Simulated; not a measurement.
# CH5ClSi2: a spread of methods and bases, part 2 of 2

Gaussian basis; the settings change from run to run. Earlier steps stand in the parts before.

### 7 BLYP/aug-cc-pVDZ

This run has finite nuclei, D3(BJ) with three-body dispersion, high accuracy, the search for lower states set to full.

File in.yaml:

```yaml
crystal:
  periodic: [false, false, false]
  atoms:
    - {symbol: Cl, position_ang: [-0.980948, -0.129348, -2.673052]}
    - {symbol: Si, position_ang: [-0.561216, 0.652069, -0.823589]}
    - {symbol: C, position_ang: [1.004819, 0.030968, 0.003527]}
    - {symbol: Si, position_ang: [-0.476947, -0.616149, 1.023606]}
    - {symbol: H, position_ang: [-0.790309, 2.113227, -0.831510]}
    - {symbol: H, position_ang: [1.662653, 0.769806, 0.457904]}
    - {symbol: H, position_ang: [1.574951, -0.733152, -0.522742]}
    - {symbol: H, position_ang: [-0.693134, -2.079979, 0.964814]}
    - {symbol: H, position_ang: [-0.651371, -0.053743, 2.383943]}
basis:
  gaussian: {orbitals: aug-cc-pVDZ, nuclear_model: gaussian}
hamiltonian: {xc: {name: BLYP}, dispersion: d3bjatm}
accuracy: high
scf: {lower_state_search: full}
output: {forces: true}
```

Command:

```bash
$ dft run in.yaml --threads 2 --pin off --events-out ev --progress --plain --max-ram 4352MiB
```

The log of the run (excerpt; [...] marks lines left out):

```text
Functional definition: BLYP
  name "BLYP"
  cite "Becke, Phys. Rev. A 38, 3098 (1988) doi:10.1103/PhysRevA.38.3098"
  cite "Lee, Yang & Parr, Phys. Rev. B 37, 785 (1988) doi:10.1103/PhysRevB.37.785"
[...]
2959 factors; integrals over basis functions are off by at most 3.8e-9 eV
[...]
mean field -29395.33872845 eV, -1080.2587733942 hartree, gradient 5.2e-8 eV, S^2 0.000000; 0 other end points of the search recorded, 0 dependent functions left out
[...]
reference -29395.33880096 eV, -1080.2587760589 hartree; 28, 28 occupied and 121, 121 virtual orbitals, 2959 factors
Total energy: -29395.86885110 eV, -1080.2782550425 hartree
Atom 0 at    -0.980948    -0.129348    -2.673052 Å, force    -0.237908    -0.439934    -1.028819 eV/Å
Atom 1 at    -0.561216     0.652069    -0.823589 Å, force    -0.238967     0.633815     0.347674 eV/Å
Atom 2 at     1.004819     0.030968     0.003527 Å, force     0.434151    -0.003234    -0.015315 eV/Å
Atom 3 at    -0.476947    -0.616149     1.023606 Å, force    -0.367695    -0.317890     0.498261 eV/Å
Atom 4 at    -0.790309     2.113227    -0.831510 Å, force    -0.041293     0.277531     0.007245 eV/Å
Atom 5 at     1.662653     0.769806     0.457904 Å, force     0.278464     0.293533     0.177574 eV/Å
Atom 6 at     1.574951    -0.733152    -0.522742 Å, force     0.242175    -0.292329    -0.207651 eV/Å
Atom 7 at    -0.693134    -2.079979     0.964814 Å, force    -0.036392    -0.257347    -0.021911 eV/Å
Atom 8 at    -0.651371    -0.053743     2.383943 Å, force    -0.032535     0.105855     0.242942 eV/Å
Dipole moment:     0.149108     0.061813     0.259044 e Å
```

Run time: 13 s. Hardware: 2 threads of Arm Neoverse V2, shared host; peak memory 0.59 GiB.

Largest force 1.144 eV/Å, dipole 1.47 D.

### 8 BHLYP/cc-pVTZ

in.yaml: that of step 7 with these lines changed.

```diff
@@ -13,6 +13,4 @@
 basis:
-  gaussian: {orbitals: aug-cc-pVDZ, nuclear_model: gaussian}
-hamiltonian: {xc: {name: BLYP}, dispersion: d3bjatm}
-accuracy: high
-scf: {lower_state_search: full}
+  gaussian: {orbitals: cc-pVTZ}
+hamiltonian: {xc: {name: BHLYP}}
 output: {forces: true}
```

Launched as before.

The log of the run (excerpt; [...] marks lines left out):

```text
Functional definition: BHLYP
  name "BHLYP"
  cite "Becke, J. Chem. Phys. 98, 1372 (1993) doi:10.1063/1.464304"
  cite "Becke, Phys. Rev. A 38, 3098 (1988) doi:10.1103/PhysRevA.38.3098"
  cite "Lee, Yang & Parr, Phys. Rev. B 37, 785 (1988) doi:10.1103/PhysRevB.37.785"
[...]
1444 factors; their error is unknown
[...]
mean field -29397.48150788 eV, -1080.3375190858 hartree, gradient 5.0e-5 eV, S^2 0.000000; 0 other end points of the search recorded, 0 dependent functions left out
[...]
reference -29397.48169634 eV, -1080.3375260116 hartree; 28, 28 occupied and 174, 174 virtual orbitals, 1444 factors
Total energy: -29397.48169634 eV, -1080.3375260116 hartree
Atom 0 at    -0.980948    -0.129348    -2.673052 Å, force    -0.037191    -0.044739    -0.158199 eV/Å
Atom 1 at    -0.561216     0.652069    -0.823589 Å, force     0.002866     0.273057     0.167131 eV/Å
Atom 2 at     1.004819     0.030968     0.003527 Å, force     0.338123    -0.018035    -0.021512 eV/Å
Atom 3 at    -0.476947    -0.616149     1.023606 Å, force    -0.036223    -0.115161     0.171010 eV/Å
Atom 4 at    -0.790309     2.113227    -0.831510 Å, force     0.029120    -0.221526    -0.020630 eV/Å
Atom 5 at     1.662653     0.769806     0.457904 Å, force    -0.187305    -0.229602    -0.137182 eV/Å
Atom 6 at     1.574951    -0.733152    -0.522742 Å, force    -0.153797     0.241188     0.160246 eV/Å
Atom 7 at    -0.693134    -2.079979     0.964814 Å, force     0.024789     0.212656     0.031432 eV/Å
Atom 8 at    -0.651371    -0.053743     2.383943 Å, force     0.019619    -0.097838    -0.192296 eV/Å
Dipole moment:     0.137224     0.065298     0.277957 e Å
```

Wall time 4.8 s (2 threads of Arm Neoverse V2, shared host); peak memory 0.56 GiB.

Largest force 0.339 eV/Å, dipole 1.52 D.

### 9 RPBE/def2-mTZVPP

This run has D3(BJ) dispersion.

in.yaml: that of step 8 with these lines changed.

```diff
@@ -13,4 +13,4 @@
 basis:
-  gaussian: {orbitals: cc-pVTZ}
-hamiltonian: {xc: {name: BHLYP}}
+  gaussian: {orbitals: def2-mTZVPP}
+hamiltonian: {xc: {name: RPBE}, dispersion: d3bj}
 output: {forces: true}
```

The command is unchanged.

The log of the run (excerpt; [...] marks lines left out):

```text
Functional definition: RPBE
  name "RPBE"
  cite "Hammer, Hansen & Nørskov, Phys. Rev. B 59, 7413 (1999) doi:10.1103/PhysRevB.59.7413"
  cite "Perdew, Burke & Ernzerhof, Phys. Rev. Lett. 77, 3865 (1996) doi:10.1103/PhysRevLett.77.3865"
[...]
1224 factors; their error is unknown
[...]
mean field -29394.85510884 eV, -1080.2410007014 hartree, gradient 1.6e-5 eV, S^2 0.000000; 0 other end points of the search recorded, 0 dependent functions left out
[...]
reference -29394.85515176 eV, -1080.2410022788 hartree; 28, 28 occupied and 97, 97 virtual orbitals, 1224 factors
Total energy: -29396.44627203 eV, -1080.2994748702 hartree
Atom 0 at    -0.980948    -0.129348    -2.673052 Å, force    -0.100480    -0.215741    -0.458852 eV/Å
Atom 1 at    -0.561216     0.652069    -0.823589 Å, force    -0.111156     0.246480     0.191733 eV/Å
Atom 2 at     1.004819     0.030968     0.003527 Å, force     0.235191     0.000478    -0.015593 eV/Å
Atom 3 at    -0.476947    -0.616149     1.023606 Å, force    -0.169031    -0.105293     0.145670 eV/Å
Atom 4 at    -0.790309     2.113227    -0.831510 Å, force    -0.021834     0.168241     0.006136 eV/Å
Atom 5 at     1.662653     0.769806     0.457904 Å, force     0.117829     0.166677     0.103121 eV/Å
Atom 6 at     1.574951    -0.733152    -0.522742 Å, force     0.088953    -0.165490    -0.115387 eV/Å
Atom 7 at    -0.693134    -2.079979     0.964814 Å, force    -0.021297    -0.166076    -0.016695 eV/Å
Atom 8 at    -0.651371    -0.053743     2.383943 Å, force    -0.018175     0.070725     0.159867 eV/Å
Dipole moment:     0.172045     0.058070     0.241618 e Å
```

Run time: 1.8 s. Hardware: 2 threads of Arm Neoverse V2, shared host.

Largest force 0.517 eV/Å, dipole 1.45 D.

### 10 SVWN5/def2-mTZVPP

Set apart from the defaults: charge -1, multiplicity 2, restricted open-shell orbitals, density fitting with def2-universal-jkfit, the search for lower states set to full.

in.yaml: that of step 9 with these lines changed.

```diff
@@ -13,4 +13,7 @@
 basis:
-  gaussian: {orbitals: def2-mTZVPP}
-hamiltonian: {xc: {name: RPBE}, dispersion: d3bj}
+  gaussian: {orbitals: def2-mTZVPP, fitting: {mean_field: def2-universal-jkfit}}
+total_charge: -1
+magnetization: {spin_polarized: false, initial_magnetization: 1}
+hamiltonian: {xc: {name: SVWN5}}
+scf: {lower_state_search: full}
 output: {forces: true}
```

The command is unchanged.

The log of the run (excerpt; [...] marks lines left out):

```text
Functional definition: SVWN5
  name "SVWN5"
  cite "Dirac, Proc. Camb. Phil. Soc. 26, 376 (1930) doi:10.1017/S0305004100016108"
  cite "Slater, Phys. Rev. 81, 385 (1951) doi:10.1103/PhysRev.81.385"
  cite "Vosko, Wilk & Nusair, Can. J. Phys. 58, 1200 (1980) doi:10.1139/p80-159"
[...]
549 factors; integrals over basis functions are off by at most 3.4e-1 eV
[...]
mean field -29282.85778147 eV, -1076.1251748351 hartree, gradient 2.1e-5 eV, S^2 0.750000; 13 other end points of the search recorded, 0 dependent functions left out
[...]
reference -29282.85782193 eV, -1076.1251763221 hartree; 29, 28 occupied and 96, 97 virtual orbitals, 549 factors
Total energy: -29282.85782193 eV, -1076.1251763221 hartree
Atom 0 at    -0.980948    -0.129348    -2.673052 Å, force    -0.177602    -0.797651    -3.256595 eV/Å
Atom 1 at    -0.561216     0.652069    -0.823589 Å, force    -0.629946    -0.240979     1.534025 eV/Å
Atom 2 at     1.004819     0.030968     0.003527 Å, force    -0.198422     0.377423     0.138954 eV/Å
Atom 3 at    -0.476947    -0.616149     1.023606 Å, force    -0.046744     0.574135     0.506524 eV/Å
Atom 4 at    -0.790309     2.113227    -0.831510 Å, force     0.212629     0.589333     0.231900 eV/Å
Atom 5 at     1.662653     0.769806     0.457904 Å, force     0.461990     0.229118     0.285858 eV/Å
Atom 6 at     1.574951    -0.733152    -0.522742 Å, force     0.154868    -0.241975    -0.146776 eV/Å
Atom 7 at    -0.693134    -2.079979     0.964814 Å, force    -0.282202    -0.242504     0.027170 eV/Å
Atom 8 at    -0.651371    -0.053743     2.383943 Å, force     0.505429    -0.246900     0.678940 eV/Å
Dipole moment:     0.211046     0.108012    -0.282622 e Å
```

It took 6.5 s on 2 threads of Arm Neoverse V2, shared host.

Largest force 3.358 eV/Å.

### 11 All runs side by side

| level | charge | multiplicity | geometry | functions | energy (eV) | time |
| --- | --- | --- | --- | --- | --- | --- |
| r2SCAN/6-31G* | 1 | 2 | scaled | 82 | -29381.227 | 8.5 s |
| r2SCAN0/def2-TZVPP | 0 | 1 | scaled | 227 | -29393.035 | 6.5 s |
| BLYP/def2-SVPD | 1 | 2 | relaxed | 135 | -29377.310 | 4.4 s |
| r2SCAN/6-31G | 1 | 2 | relaxed | 58 | -29380.642 | 3.7 s |
| PBE-QIDH/cc-pVDZ | 0 | 1 | shaken | 93 | -29372.758 | 2.8 s |
| BLYP/aug-cc-pVDZ | 0 | 1 | relaxed | 149 | -29395.869 | 13 s |
| BHLYP/cc-pVTZ | 0 | 1 | relaxed | 202 | -29397.482 | 4.8 s |
| RPBE/def2-mTZVPP | 0 | 1 | relaxed | 125 | -29396.446 | 1.8 s |
| SVWN5/def2-mTZVPP | -1 | 2 | relaxed | 125 | -29282.858 | 6.5 s |

### 12 Results

The summary covers parts 1 to 2.

| quantity | value |
| --- | --- |
| runs | 9 |
| quickest | RPBE/def2-mTZVPP, 1.8 s |
| slowest | BLYP/aug-cc-pVDZ, 13 s |
| spread of total energies, same state and geometry | 1.6 eV |
| dipole, same state and geometry | 1.45 to 1.52 D |

In words: Run time spans a factor of 7, from RPBE/def2-mTZVPP to BLYP/aug-cc-pVDZ. The jobs differ in tasks and options as well as level. Total energies at one charge and spin differ by 2 eV between levels, so only differences within one level mean anything. At the PBE0-D4/def2-TZVP geometry and in the same state, runs without warnings or point charges leave forces up to 1.14 eV/Å (BLYP/aug-cc-pVDZ), against 18.2 eV/Å where the atoms were moved. At that geometry and state the dipole changes by 5 % between the lowest and highest value.
